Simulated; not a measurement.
# SrAs2Ru2: relaxation of cell and atoms with RPBE+D3(BJ)

Crystal: SrAs2Ru2.

```xyz
5
Lattice="-2.0874 2.0874 5.7005 2.0874 -2.0874 5.7005 2.0874 2.0874 -5.7005" Properties=species:S:1:pos:R:3 pbc="T T T"
Ru    0.0000    2.0874    2.8502
Ru    2.0874    0.0000    2.8502
Sr    0.0000    0.0000    0.0000
As    0.0000    0.0000    4.0676
As    0.0000    0.0000    7.3334
```

The cell is a database's computed one.

* Program: an electronic-structure code
* Task: relaxation of cell and atoms
* Functional: RPBE
* Dispersion: D3(BJ)
* Potentials or basis: built-in PAW
* Cutoff: 420 eV (not typed: the program's choice for these potentials)
* k mesh: 9 × 9 × 9
* Occupations: fermi-dirac, width 0.05 eV
* Spin: no spin polarisation

```
Relaxed volume                         : 15.72 Å³/atom
Relaxed cell                           : a = 5.627 Å, b = 5.627 Å, c = 5.627 Å, α = 138.11°, β = 138.11°, γ = 60.74°
Space group after relaxing (to 0.05 Å) : I4/mmm (No. 139)
Energy gained by relaxing              : 409.0 meV/atom
Ionic steps                            : 8
Pressure after relaxing                : 0.0 GPa
```

The path:
| step | energy change (eV) | largest force (eV/Å) | volume (Å³) |
| --- | --- | --- | --- |
| 1 | 0.0000 | 0.5642 | 99.35 |
| 2 | -1.3657 | 0.7083 | 87.38 |
| 3 | -1.8848 | 0.3335 | 80.88 |
| 4 | -2.0283 | 0.5981 | 77.60 |
| 5 | -2.0494 | 0.0677 | 78.49 |
| 6 | -2.0504 | 0.0149 | 78.56 |
| 7 | -2.0505 | 0.0001 | 78.60 |
| 8 | -2.0448 | 0.0006 | 78.60 |

Final structure:
```
CELL_PARAMETERS angstrom
-2.01178 2.01178 4.85520
2.01178 -2.01178 4.85520
2.01178 2.01178 -4.85520
ATOMIC_POSITIONS crystal
Ru 0.75000 0.25000 0.50000
Ru 0.25000 0.75000 0.50000
Sr 0.00000 0.00000 0.00000
As 0.37447 0.37447 0.00000
As 0.62553 0.62553 0.00000
```

Run time: 62 s on 2 threads of Intel(R) Xeon(R) Platinum 8259CL CPU @ 2.50GHz (Skylake/Cascade Lake), with other jobs on the host, peak memory 0.64 GiB.

Caveat: the volume moved by over 15 %; the plane-wave basis is chosen anew once the cell has moved, so the energies of steps on either side of that aren't comparable; the PAW data sets come from PBE, with cores solved anew for the run's functional, which leaves a small shift of forces and pressure.
